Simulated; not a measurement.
This script for a formation energy from the elements of CaMg3 and its elements with the program, Python API holds a mistake.

Input file `camg3_camg3.vasp`:
```text
CaMg3
1.0
   3.40907427    0.00000000    0.00000000
  -1.70453714    2.95234492    0.00000000
   0.00000000    0.00000000   10.88067500
Ca Mg
1 3
Direct
   0.00000000    0.00000000    0.50000000
   0.00000000    0.00000000    0.00000000
   0.66666667    0.33333333    0.76454800
   0.66666667    0.33333333    0.23545200
```

Contents of `camg3_ca.cif`:
```cif
data_Ca
_cell_length_a 3.951596
_cell_length_b 3.951596
_cell_length_c 3.951596
_cell_angle_alpha 60.00000
_cell_angle_beta 60.00000
_cell_angle_gamma 60.00000
_symmetry_space_group_name_H-M 'P 1'
_symmetry_Int_Tables_number 1
loop_
_symmetry_equiv_pos_as_xyz
'x, y, z'
loop_
_atom_site_label
_atom_site_type_symbol
_atom_site_fract_x
_atom_site_fract_y
_atom_site_fract_z
Ca1 Ca    0.000000    0.000000    0.000000
```

The script reads `camg3_mg.vasp`:
```text
Mg
1.0
   3.20930000    0.00000000    0.00000000
  -1.60465000    2.77933533    0.00000000
   0.00000000    0.00000000    5.21030000
Mg
2
Direct
   0.33333333    0.66666667    0.25000000
   0.66666667    0.33333333    0.75000000
```

`run_formation.py`
```python
"""Formation energy of CaMg3 from the elements, after relaxing cells and atoms."""

from collections import Counter
import warnings

import dft as az
from ase.io import read
import numpy as np

config = {
    "xc": "pbesol",
    "cutoff": 550,
    "tolerance": 1e-07,
    "kspacing": 0.3,
    "smearing": "fermi_dirac",
    "sigma": 0.1,
}


def run_phase(name, crystal):
    calc = (
        crystal.calculation()
        .functional(config["xc"])
        .basis(config["cutoff"])  # plane waves up to this kinetic energy
        .scf(tolerance=config["tolerance"])
        .kpoints(spacing=config["kspacing"])  # the mesh must be finer for metals
        .occupations(config["smearing"], width=config["sigma"])  # smearing steadies the SCF of a metal
        .stress()  # positive in compression
    )
    calc = calc.relax(force_tolerance=0.01, max_steps=30, cell=True)
    return calc.run()


def counts(outcome):
    return Counter(site.symbol for site in outcome.lattice.sites)

def formation_energy(outcome, mu):
    n = counts(outcome)
    return (outcome.report["energy_sigma0_ev"] - sum(k * mu[element] for element, k in n.items())) / sum(n.values())


def volume_per_atom(outcome):
    return abs(np.linalg.det(outcome.lattice.cell_ang)) / len(outcome.lattice.sites)


def main() -> None:
    warnings.simplefilter("ignore", az.DeckWarning)

    phases = {}
    atoms = read("camg3_camg3.vasp", format="vasp")
    camg3 = az.Crystal.from_ase(atoms)
    phases["CaMg3"] = camg3
    atoms = read("camg3_ca.cif")
    ca = az.Crystal.from_ase(atoms)
    phases["Ca"] = ca
    atoms = read("camg3_mg.vasp", format="vasp")
    mg = az.Crystal.from_ase(atoms)
    phases["Mg"] = mg

    done = {name: run_phase(name, crystal) for name, crystal in phases.items()}

    # energy of one atom in its reference phase
    references = {"Ca": "Ca", "Mg": "Mg"}
    mu = {element: done[name].report()["energy_sigma0_ev"] / len(done[name].lattice.sites) for element, name in references.items()}

    target = done["CaMg3"]
    heat = formation_energy(target, mu)
    rows = [(name, len(o.lattice.sites), volume_per_atom(o), formation_energy(o, mu)) for name, o in done.items()]
    print("     phase       atoms  V (A^3/atom)  E_form (eV/atom)")
    for row in rows:
        print(f"{str(row[0]):>10}  {row[1]:10d}  {row[2]:12.3f}  {row[3]:16.4f}")


if __name__ == "__main__":
    main()
```

Running `python run_formation.py` prints:
```text
Traceback (most recent call last):
  File "run_formation.py", line 75, in <module>
    main()
    ~~~~^^
  File "run_formation.py", line 64, in main
    mu = {element: done[name].report()["energy_sigma0_ev"] / len(done[name].lattice.sites) for element, name in references.items()}
                   ~~~~~~~~~~~~~~~~~^^
TypeError: 'dict' object is not callable
```

Why does it end like this?

The fault: report is a dict, not a method. Mended:

```diff
--- before
+++ after
@@ -63,3 +63,3 @@
     references = {"Ca": "Ca", "Mg": "Mg"}
-    mu = {element: done[name].report()["energy_sigma0_ev"] / len(done[name].lattice.sites) for element, name in references.items()}
+    mu = {element: done[name].report["energy_sigma0_ev"] / len(done[name].lattice.sites) for element, name in references.items()}
```

With that change:

```console
$ python run_formation.py
     phase       atoms  V (A^3/atom)  E_form (eV/atom)
     CaMg3           4        26.814            0.0762
        Ca           1        40.630            0.0000
        Mg           2        22.527            0.0000
```

For the metals among these phases the mesh is modest: differences between phases can be off by up to 40 meV an atom. The program warned that this SCF threshold is loose for forces or stresses. The cells come from databases of deposited and of computed structures, and not all need be stable phases. The compound is the structure given, not necessarily its lowest; energies are at zero temperature, with no correction for gases. A semilocal functional's error on such energies is often 0.05 to 0.1 eV an atom, and 0.1 to 0.3 eV against gases such as O2 or F2. The script silences the warnings on its input, which a real study should read. Finished in 28 s on 1 thread of Arm Neoverse V2 (shared host), peak memory 0.49 GiB.

(Lines on the test bed's own set-up are left out of the output.)
